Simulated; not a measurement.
# P: freezing in a mode

The task, for P: freeze in mode 7 at growing amplitude.

Computed with an electronic-structure code (DFT r2SCAN, scalar-relativistic, plane waves, PAW, unless a step's input says otherwise).

### Step 1. Starting point

Symmetry: Pmna, No. 53, orthorhombic system. The conventional cell has a = 3.284 Å, b = 34.857 Å, c = 4.632 Å, α = 90.00°, β = 90.00°, γ = 90.00°. P (site symmetry m) is surrounded by 3 P at 2.20 to 2.24 Å.

Coordinates:

```xyz
4
Lattice="3.2837 0.0000 0.0000 0.0000 34.8570 0.0000 0.0000 0.0000 4.6321" Properties=species:S:1:pos:R:3 pbc="T T T"
P     0.0000   33.8204    2.7429
P     0.0000    1.0366    1.8892
P     1.6419    1.0366    0.4268
P     1.6419   33.8204    4.2052
```

It goes back to an entry of the Materials Project, which need not be the stable form.

No relaxation comes first: the listed cell is the starting point.

### Step 2. The reference cell

The reference gives a free energy of -3036.5176 eV, pressure 0.10 GPa, largest force 0.104 eV/Å and gap on the mesh 1.10 eV. It was computed beforehand with the settings of the runs below.

### Step 3. Setting up freezing in a mode

Mode 7 of the phonon run on this cell, counted from the lowest, is frozen in: each atom moves by x times its row below, so x is the largest displacement.

```
atom     ux      uy      uz
  P1  0.000   0.925   0.380
  P2  0.000  -0.925  -0.380
  P3  0.000  -0.925   0.380
  P4  0.000   0.925  -0.380
```

### Step 4. x = -0.120 Å

input.yaml reads:

```yaml
crystal:
  lattice:
    - [3.28372772, 0.0, 0.0]
    - [0.0, 34.85703099, 0.0]
    - [0.0, 0.0, 4.63208471]
  atoms:
    - { symbol: P, position: [0.0, 0.9670768671, 0.5823095099] }
    - { symbol: P, position: [0.0, 0.0329231329, 0.4176904901] }
    - { symbol: P, position: [0.5, 0.0329231329, 0.0823095099] }
    - { symbol: P, position: [0.5, 0.9670768671, 0.9176904901] }
basis:
  ecutwfc: 500
kpoints:
  mp_grid: { grid: [8, 1, 6] }
hamiltonian:
  xc: r2scan
scf:
  occupations: { method: gaussian, width: 0.05 }
output:
  forces: true
  stress: true
  eigenvalues: true
```

Started as:

```sh
> dft run input.yaml --threads 2 --pin off --max-ram 5120MiB --backend cpu --events-out ev --progress --plain --runs-dir out
```

The log of the run, cut to the lines that bear on the results:

```text
Warning: RAYON_NUM_THREADS=2 ignored (pool sized by the plan → 2); use --threads N
[...]
Pseudopotentials: kind: paw
Pseudopotential: P, paw, valence charge 5, recommended cutoff 500 eV (meta_gga), P.paw
Functional definition: r2SCAN
[...]
Crystal: 4 atoms, lattice volume = 530.193 Å³
Basis set: ecut = 500 eV, 13393 PW (Γ), exchange–correlation on 96×1024×144 points (64 copies of the dense FFT grid, shifted against one another)
Bands: 14, of which v1, the nominal top of the filled ones, is band 10 counted from 1 (9 counted from 0)
Symmetry: 8 space group operations
Space group: Pmna (ITA 53), of the structure as read, at distance tolerance 8.1e-5 Å
k-points: 20 of 48
[...]
SCF iter   1: F=—  HF=-3036.181233 eV  |F-HF|=—  |Δ(HF+E_count)|=         —  Δρ=2.08e-3  dr2=3.18e-2  dr2_τ=2.36e-2  ethr=1.77e-3  ⟨swp⟩=10.1  Hψ=2417  notcnv=0
[...]
SCF iter   6: F=-3036.200864 eV  HF=-3036.200864 eV  |F-HF|=2.88e-8  |Δ(HF+E_count)|=   7.22e-7  Δρ=1.42e-6  dr2=1.01e-8  dr2_τ=2.32e-10  ethr=5.00e-10  ⟨swp⟩=9.1  Hψ=1723  notcnv=0
[...]
SCF converged after 6 iterations
Free energy (F): -3036.200864 eV
[...]
E sigma→0 (E₀):  -3036.200864 eV
Fermi energy:    -3.203078 eV
[...]
--- Forces (eV/Å), atoms counted from 1 ---
  atom   1  P      0.00000000     1.09420613     0.78508437
  atom   2  P      0.00000000    -1.09420613    -0.78508437
  atom   3  P      0.00000000    -1.09420613     0.78508437
  atom   4  P      0.00000000     1.09420613    -0.78508437
[...]
--- Stress (GPa, compression-positive) ---
       -0.243628       0.000000       0.000000
        0.000000      -1.517820       0.000000
        0.000000       0.000000      -0.949564
  P = ⅓ Tr σ = -0.9037 GPa (-9.037 kbar)
--- Band table (eV; the first three rows and the last of 20) ---
  k-point 0: bands = ["-18.4165", "-16.3770", "-12.2073", "-8.9892", "-8.6149", "-7.7057", "-6.1549", "-5.4180", "-4.8606", "-3.3886", "-3.0176", "-0.8849", "-0.0202", "0.6211"]
[...]
```

Run time: 14 s. Hardware: 2 threads of Arm Neoverse V1, shared host; peak memory 1.6 GiB.

### Step 5. At x = 0.090 Å

input.yaml reads:

```yaml
crystal:
  lattice:
    - [3.28372772, 0.0, 0.0]
    - [0.0, 34.85703099, 0.0]
    - [0.0, 0.0, 4.63208471]
  atoms:
    - { symbol: P, position: [0.0, 0.9726498522, 0.5995316276] }
    - { symbol: P, position: [0.0, 0.0273501478, 0.4004683724] }
    - { symbol: P, position: [0.5, 0.0273501478, 0.0995316276] }
    - { symbol: P, position: [0.5, 0.9726498522, 0.9004683724] }
basis:
  ecutwfc: 500
kpoints:
  mp_grid: { grid: [8, 1, 6] }
hamiltonian:
  xc: r2scan
scf:
  occupations: { method: gaussian, width: 0.05 }
output:
  forces: true
  stress: true
  eigenvalues: true
  write_density: true
  write_potential: true
  elf: true
  volumetric_format: npy
```

Started as:

```sh
> dft run input.yaml --threads 2 --pin off --max-ram 5120MiB --backend cpu --events-out ev --progress --plain --runs-dir out
```

The log of the run, cut to the lines that bear on the results:

```text
Warning: RAYON_NUM_THREADS=2 ignored (pool sized by the plan → 2); use --threads N
[...]
[... 3 set-up lines as earlier in the session ...]
[...]
Crystal: 4 atoms, lattice volume = 530.193 Å³
Basis set: ecut = 500 eV, 13393 PW (Γ), exchange–correlation on 96×1024×144 points (64 copies of the dense FFT grid, shifted against one another)
Bands: 14, of which v1, the nominal top of the filled ones, is band 10 counted from 1 (9 counted from 0)
[... 2 set-up lines as earlier in the session ...]
k-points: 20 of 48
[...]
SCF iter   1: F=—  HF=-3036.199138 eV  |F-HF|=—  |Δ(HF+E_count)|=         —  Δρ=2.02e-3  dr2=3.08e-2  dr2_τ=4.87e-2  ethr=1.77e-3  ⟨swp⟩=11.8  Hψ=2751  notcnv=0
[...]
SCF iter   6: F=-3036.229182 eV  HF=-3036.229182 eV  |F-HF|=1.77e-7  |Δ(HF+E_count)|=   3.81e-6  Δρ=2.73e-6  dr2=3.55e-8  dr2_τ=9.28e-10  ethr=5.00e-10  ⟨swp⟩=15.9  Hψ=2989  notcnv=0
[...]
WARN: The output density's exchange-correlation potential varies sharply where the density is thin. Do not read a vacuum level from v_tot or v_xc, or from such a field of the output density. On a cell that repeats whose density bears no net charge and no dipole along the vacuum's axis use [...]
SCF converged after 6 iterations
Free energy (F): -3036.229182 eV
[...]
E sigma→0 (E₀):  -3036.229182 eV
Fermi energy:    -2.801556 eV
[...]
--- Forces (eV/Å), atoms counted from 1 ---
  atom   1  P      0.00000000    -1.55169315    -0.36568148
  atom   2  P      0.00000000     1.55169315     0.36568148
  atom   3  P      0.00000000     1.55169315    -0.36568148
  atom   4  P      0.00000000    -1.55169315     0.36568148
[...]
--- Stress (GPa, compression-positive) ---
        0.528067       0.000000       0.000000
        0.000000       1.788179       0.000000
        0.000000       0.000000       1.104775
  P = ⅓ Tr σ = 1.1403 GPa (11.403 kbar)
--- Band table (eV; the first three rows and the last of 20) ---
  k-point 0: bands = ["-20.1171", "-17.0174", "-14.0095", "-9.9039", "-8.6914", "-7.9467", "-7.9234", "-5.9355", "-4.9570", "-3.4826", "-2.1678", "-1.7576", "-0.9257", "-0.5039"]
[...]
```

Wall time 19 s (2 threads of Arm Neoverse V1, shared host); peak memory 1.6 GiB.

Density in a lattice plane of the grid's cell (edges 3.28 and 4.63 Å, at 0.027 of the third edge), which holds P.

Ten even steps from '0' (0.04 e/Å³) to '9' (0.85 e/Å³):
```
000123567776532100
000012345554321000
000001122222110000
000000001110000000
000000000000000000
111000000000000011
222110000000001122
554321000000012345
776532100000123567
667653210001235676
124664321112346642
013676432223467631
125897543334579852
568998766566789986
778999987778999987
556789986568998765
334579852125897543
223467631013676432
112346642224664321
001235676667653210
```
Columns run along the first of these edges and rows up along the second, over one cell in 18 and 20 even steps from the bottom left corner. Atoms in the plane (fractional): P at (0.00, 0.40), P at (0.50, 0.10).

ELF in the same plane.

Ten even steps from ' ' (0.00) to '@' (0.89):
```
    ::==**##%%%%@@@@@@%%%%##**==::  
    ..::==**%%%%@@@@@@%%%%**==::..  
      ..::==++####%%####++==::..    
          ..::--==++==--::..        
....            ......            ..
++==--::..                  ..::--==
%%####++==::..          ..::==++####
@@@@%%%%**==::..      ..::==**%%%%@@
@@@@%%%%##**==::      ::==**##%%%%@@
====**####**++--......--++**####**==
    ..++####**==::..::==**####++..  
      ==##%%##++==--==++##%%##==    
    --##@@@@%%##++++++##%%@@@@##--  
..--##@@@@@@@@%%##**##%%@@@@@@@@##--
++**%%@@@@@@@@%%******%%@@@@@@@@%%**
****%%@@@@@@@@**--::--**@@@@@@@@%%**
==++##%%@@@@##--      --##@@@@%%##++
----++##%%##==..      ..==##%%##++--
..::==**####==..      ..==####**==::
  ..--++**####**======**####**++--..
```
Columns run along the first of these edges and rows up along the second, over one cell in 18 and 20 even steps from the bottom left corner. Atoms in the plane (fractional): P at (0.00, 0.40), P at (0.50, 0.10).

Both are smooth fields of the valence electrons: close to the nuclei they are not physical.

The highest ELF values outside the cores: 0.98 beside P, off the lines to its neighbours, 1.0 Å from P; 0.92 on the P–P line, 1.1 Å from P.

### Step 6. Point x = -0.060 Å

input.yaml reads:

```yaml
crystal:
  lattice:
    - [3.28372772, 0.0, 0.0]
    - [0.0, 34.85703099, 0.0]
    - [0.0, 0.0, 4.63208471]
  atoms:
    - { symbol: P, position: [0.0, 0.9686691485, 0.587230115] }
    - { symbol: P, position: [0.0, 0.0313308515, 0.412769885] }
    - { symbol: P, position: [0.5, 0.0313308515, 0.087230115] }
    - { symbol: P, position: [0.5, 0.9686691485, 0.912769885] }
basis:
  ecutwfc: 500
kpoints:
  mp_grid: { grid: [8, 1, 6] }
hamiltonian:
  xc: r2scan
scf:
  occupations: { method: gaussian, width: 0.05 }
output:
  forces: true
  stress: true
  eigenvalues: true
  write_density: true
  write_potential: true
  elf: true
  volumetric_format: npy
```

Started as:

```sh
> dft run input.yaml --threads 2 --pin off --max-ram 5120MiB --backend cpu --events-out ev --progress --plain --runs-dir out
```

The log of the run, cut to the lines that bear on the results:

```text
Warning: RAYON_NUM_THREADS=2 ignored (pool sized by the plan → 2); use --threads N
[...]
[... 3 set-up lines as earlier in the session ...]
[...]
Crystal: 4 atoms, lattice volume = 530.193 Å³
Basis set: ecut = 500 eV, 13393 PW (Γ), exchange–correlation on 96×1024×144 points (64 copies of the dense FFT grid, shifted against one another)
Bands: 14, of which v1, the nominal top of the filled ones, is band 10 counted from 1 (9 counted from 0)
[... 2 set-up lines as earlier in the session ...]
k-points: 20 of 48
[...]
SCF iter   1: F=—  HF=-3036.421640 eV  |F-HF|=—  |Δ(HF+E_count)|=         —  Δρ=2.07e-3  dr2=3.40e-2  dr2_τ=2.80e-2  ethr=1.77e-3  ⟨swp⟩=10.2  Hψ=2442  notcnv=0
[...]
SCF iter   6: F=-3036.443187 eV  HF=-3036.443187 eV  |F-HF|=5.02e-8  |Δ(HF+E_count)|=   1.22e-6  Δρ=1.55e-6  dr2=1.40e-8  dr2_τ=2.98e-10  ethr=5.00e-10  ⟨swp⟩=14.8  Hψ=2793  notcnv=0
[...]
WARN: The output density's exchange-correlation potential varies sharply where the density is thin. Do not read a vacuum level from v_tot or v_xc, or from such a field of the output density. On a cell that repeats whose density bears no net charge and no dipole along the vacuum's axis use [...]
SCF converged after 6 iterations
Free energy (F): -3036.443187 eV
[...]
E sigma→0 (E₀):  -3036.443187 eV
Fermi energy:    -3.063712 eV
[...]
--- Forces (eV/Å), atoms counted from 1 ---
  atom   1  P      0.00000000     0.61392562     0.30882178
  atom   2  P      0.00000000    -0.61392562    -0.30882178
  atom   3  P      0.00000000    -0.61392562     0.30882178
  atom   4  P      0.00000000     0.61392562    -0.30882178
[...]
--- Stress (GPa, compression-positive) ---
       -0.094461       0.000000       0.000000
        0.000000      -0.810404       0.000000
        0.000000       0.000000      -0.446620
  P = ⅓ Tr σ = -0.4505 GPa (-4.505 kbar)
--- Band table (eV; the first three rows and the last of 20) ---
  k-point 0: bands = ["-18.8811", "-16.5603", "-12.6713", "-9.2651", "-8.4333", "-7.9528", "-6.6380", "-5.2863", "-5.1612", "-3.4271", "-2.7004", "-1.2765", "-0.2895", "0.3497"]
[...]
```

Run time: 18 s. Hardware: 2 threads of Arm Neoverse V1, shared host; peak memory 1.6 GiB.

Density in a lattice plane of the grid's cell (edges 3.28 and 4.63 Å, at 0.031 of the third edge), which holds P.

Values in e/Å³, 12 rows by 8 columns:
```
0.05 0.09 0.24 0.50 0.64 0.50 0.24 0.09
0.04 0.06 0.11 0.19 0.24 0.19 0.11 0.06
0.08 0.07 0.07 0.07 0.08 0.07 0.07 0.07
0.25 0.20 0.11 0.06 0.04 0.06 0.11 0.20
0.64 0.51 0.24 0.09 0.05 0.09 0.24 0.51
0.45 0.61 0.44 0.17 0.09 0.17 0.44 0.61
0.05 0.40 0.59 0.27 0.17 0.27 0.59 0.40
0.31 0.68 0.72 0.44 0.34 0.44 0.72 0.68
0.62 0.71 0.75 0.71 0.63 0.71 0.75 0.71
0.34 0.44 0.72 0.68 0.34 0.68 0.72 0.44
0.17 0.27 0.58 0.41 0.06 0.41 0.58 0.27
0.09 0.16 0.43 0.60 0.47 0.60 0.43 0.16
```
Columns run along the first of these edges and rows up along the second, over one cell in 8 and 12 even steps from the bottom left corner. Atoms in the plane (fractional): P at (0.00, 0.41), P at (0.50, 0.09).

ELF in the same plane.

Values, 12 rows by 8 columns:
```
0.04 0.21 0.69 0.86 0.89 0.86 0.69 0.21
0.03 0.05 0.31 0.69 0.79 0.69 0.31 0.05
0.23 0.12 0.06 0.12 0.22 0.12 0.06 0.12
0.80 0.70 0.31 0.06 0.03 0.06 0.31 0.70
0.89 0.86 0.69 0.22 0.04 0.22 0.69 0.86
0.26 0.57 0.72 0.37 0.10 0.37 0.72 0.57
0.01 0.14 0.74 0.51 0.24 0.51 0.74 0.14
0.03 0.59 0.86 0.70 0.50 0.70 0.86 0.59
0.58 0.81 0.89 0.81 0.61 0.81 0.89 0.81
0.49 0.70 0.86 0.58 0.05 0.58 0.86 0.70
0.21 0.50 0.73 0.18 0.01 0.18 0.73 0.50
0.09 0.37 0.72 0.57 0.28 0.57 0.72 0.37
```
Columns run along the first of these edges and rows up along the second, over one cell in 8 and 12 even steps from the bottom left corner. Atoms in the plane (fractional): P at (0.00, 0.41), P at (0.50, 0.09).

Both are smooth fields of the valence electrons: close to the nuclei they are not physical.

Outside the cores ELF peaks at 0.98 beside P, off the lines to its neighbours, 0.9 Å from P; 0.89 on the P–P line, 1.1 Å from P.

### Step 7. x = 0.030 Å

input.yaml reads:

```yaml
crystal:
  lattice:
    - [3.28372772, 0.0, 0.0]
    - [0.0, 34.85703099, 0.0]
    - [0.0, 0.0, 4.63208471]
  atoms:
    - { symbol: P, position: [0.0, 0.9710575707, 0.5946110225] }
    - { symbol: P, position: [0.0, 0.0289424293, 0.4053889775] }
    - { symbol: P, position: [0.5, 0.0289424293, 0.0946110225] }
    - { symbol: P, position: [0.5, 0.9710575707, 0.9053889775] }
basis:
  ecutwfc: 500
kpoints:
  mp_grid: { grid: [8, 1, 6] }
hamiltonian:
  xc: r2scan
scf:
  occupations: { method: gaussian, width: 0.05 }
output:
  forces: true
  stress: true
  eigenvalues: true
  write_density: true
  write_potential: true
  elf: true
  volumetric_format: npy
```

Started as:

```sh
> dft run input.yaml --threads 2 --pin off --max-ram 5120MiB --backend cpu --events-out ev --progress --plain --runs-dir out
```

The log of the run:

```text
[... 30 lines left out ...]
SCF 1 converged in 6 iterations: F = -3036.479867 eV  dr2 = 1.98e-8
WARN: The output density's exchange-correlation potential varies sharply where the density is thin. Do not read a vacuum level from v_tot or v_xc, or from such a field of the output density. On a cell that repeats whose density bears no net charge and no dipole along the vacuum's axis use v_es (v_loc + v_h of the components); under efield.dipole_correction with no amplitude use v_es + v_field, which holds any external_charges[].barrier, or the levels of the report's work_function block, which leave it out; under a non-zero efield.amplitude the vacuum is tilted and has no level; on a cell that repeats and bears such a dipole with no correction it is tilted too, and efield.dipole_correction with no amplitude gives each side of its ramp a level where efield: is served; in a cell that repeats whose density bears a net charge (total_charge, or a fill off its count) it is curved and has none; of a slab under crystal.periodic whose density bears no net charge use v_es, which has a level on each side, short of where the two are joined; of another it falls or rises all the way out and has none; of a slab beside external_charges read slab_vacuum_level instead, which it has where they leave it neutral. The grid or the basis barely resolves most such structure, and the values can differ between equally converged runs; as a rule a tighter scf.convergence.dr2_threshold does not remove it. Where the density itself ripples (under the LDA too) a higher basis.ecutwfc lessens it. The files hold the spikes' plane waves up to the density's cutoff. Files: v_tot_of_output_density and the like, and their columns of v_z.tsv (output.write_potential); v_xc_of_output_density and the like, and their columns of v_comp_z.tsv (output.write_potential_components). Measured: with its Gaussian average of σ = 0.25 Å subtracted twice, the exchange-correlation potential is over 0.1 eV at 568 of the grid points where the equally averaged density (valence and model cores) is under 1e-3 e/Å³, and 0.344 eV at the most among them, at an averaged density of 9.8e-4 e/Å³. The input density's (outcome.potential() and, of a run that writes arrays, v_tot and v_xc) is over 0.1 eV, so measured, at 604 points of its own thin density, 0.337 eV at the most. See output.write_potential in the manual, Limitations
SCF converged after 6 iterations
Free energy (F): -3036.479867 eV
Harris-Foulkes:  -3036.479867 eV  (|F-HF|=9.09e-8)
Internal energy: -3036.479867 eV  (E = F + TS)
E sigma→0 (E₀):  -3036.479867 eV
Fermi energy:    -2.808186 eV
--- Per-component energies (eV) ---
  E_band       = -202.186025
  E_kinetic    = 282.072719
  E_local      = -11095.304544  (includes V_loc(G=0)·N_el)
  E_nonlocal   = 133.556783
  E_hartree    = 5378.708181
  E_xc         = -233.370196
  E_vxc        = -260.979987  (∫ρ·V_xc dr)
  E_paw        = -2303.186483  (= ΣΔE_a)
  E_vpaw       = -31.435864  (= ΣTr[D̂ρ^β])
  E_aug_tail   = 0.000002  (compensation charges beyond the density's cutoff)
  E_vtau       = 12.484000  (kinetic-family band-sum trace: ∫τ·v_τ [+ j·A + Jᵃ·Aᵃ] dr)
  E_ewald      = 4801.407040
  E_core_change = -0.363369  (= ΣΔE_core)
  E_smearing   = -0.000000  (= −TS)
  E_closure    = -0.000000  (closes the sum)
  Σ components = -3036.479867   (vs F -3036.479867, Δ=0.00e0)
--- Forces (eV/Å), atoms counted from 1 ---
  atom   1  P      0.00000000    -0.49567035    -0.22295577
  atom   2  P      0.00000000     0.49567035     0.22295577
  atom   3  P      0.00000000     0.49567035    -0.22295577
  atom   4  P      0.00000000    -0.49567035     0.22295577
  max |Σ_I F_I| component: 2.78e-17 eV/Å
--- Stress (GPa, compression-positive) ---
        0.231562       0.000000       0.000000
        0.000000       0.604482       0.000000
        0.000000       0.000000       0.413892
  P = ⅓ Tr σ = 0.4166 GPa (4.166 kbar)
--- Band table (eV; the first three rows and the last of 20) ---
  k-point 0: bands = ["-19.6170", "-16.8391", "-13.4531", "-9.6629", "-8.3809", "-8.1468", "-7.4022", "-5.6267", "-5.0887", "-3.4570", "-2.1594", "-1.8458", "-0.6844", "-0.1372"]
  k-point 1: bands = ["-19.4764", "-17.0873", "-13.3837", "-10.2792", "-7.8533", "-7.8490", "-7.2944", "-5.7493", "-4.6287", "-4.2594", "-1.7623", "-1.3879", "-0.9309", "-0.1497"]
  k-point 2: bands = ["-19.0685", "-17.7110", "-13.0423", "-11.3626", "-7.2738", "-6.9900", "-6.5700", "-6.0905", "-5.4258", "-4.2338", "-1.4443", "-1.2487", "-0.2908", "-0.0128"]
  k-point 19: bands = ["-16.2566", "-16.2566", "-14.0754", "-14.0754", "-8.9287", "-8.9287", "-8.2189", "-8.2189", "-4.5410", "-4.5410", "-0.8235", "-0.8235", "0.4636", "0.4636"]
```

Wall time 19 s (2 threads of Arm Neoverse V1, shared host); peak memory 1.6 GiB.

Density in a lattice plane of the grid's cell (edges 3.28 and 4.63 Å, at 0.029 of the third edge), which holds P.

Values in e/Å³, 12 rows by 8 columns:
```
0.05 0.09 0.23 0.47 0.60 0.47 0.23 0.09
0.04 0.05 0.10 0.18 0.22 0.18 0.10 0.05
0.07 0.07 0.06 0.07 0.07 0.07 0.06 0.07
0.23 0.18 0.10 0.05 0.04 0.05 0.10 0.18
0.61 0.48 0.23 0.09 0.05 0.09 0.23 0.48
0.49 0.61 0.42 0.16 0.09 0.16 0.42 0.61
0.04 0.39 0.59 0.28 0.18 0.28 0.59 0.39
0.25 0.66 0.76 0.47 0.37 0.47 0.76 0.66
0.63 0.76 0.81 0.76 0.64 0.76 0.81 0.76
0.36 0.47 0.75 0.66 0.28 0.66 0.75 0.47
0.17 0.28 0.58 0.39 0.05 0.39 0.58 0.28
0.09 0.16 0.42 0.61 0.51 0.61 0.42 0.16
```
Columns run along the first of these edges and rows up along the second, over one cell in 8 and 12 even steps from the bottom left corner. Atoms in the plane (fractional): P at (0.00, 0.41), P at (0.50, 0.09).

ELF in the same plane.

Ten even steps from ' ' (0.01) to '@' (0.89):
```
    ::==**%%%%@@@@@@@@@@%%%%**==::  
    ..--++##%%@@@@@@@@@@%%##++--..  
      ..::==**##%%%%%%##**==::..    
          ..--==++++++==--..        
......        ..........        ....
++++==--..                  ..--==++
%%%%##**==::..          ..::==**##%%
@@@@@@%%##++--..      ..--++##%%@@@@
@@@@@@%%%%**==::      ::==**%%%%@@@@
--==**######++--..  ..--++######**==
    ..++####**==::..::==**####++..  
      ++##%%##++------++##%%##++    
    --##@@@@%%##++++++##%%@@@@##--  
..--##@@@@@@@@%%##**##%%@@@@@@@@##--
++##%%@@@@@@@@%%##**##%%@@@@@@@@%%##
****%%@@@@@@@@##--::--##@@@@@@@@%%**
==++##%%@@@@##--      --##@@@@%%##++
::--++##%%%%==..      ..==%%%%##++--
..::==**####==..      ..==####**==::
  ..--++######++==--==++######++--..
```
Columns run along the first of these edges and rows up along the second, over one cell in 18 and 20 even steps from the bottom left corner. Atoms in the plane (fractional): P at (0.00, 0.41), P at (0.50, 0.09).

Both are smooth fields of the valence electrons: close to the nuclei they are not physical.

Outside the cores ELF peaks at 0.98 beside P, off the lines to its neighbours, 0.9 Å from P; 0.90 on the P–P line, 1.1 Å from P.

[end of part 1 of 2]
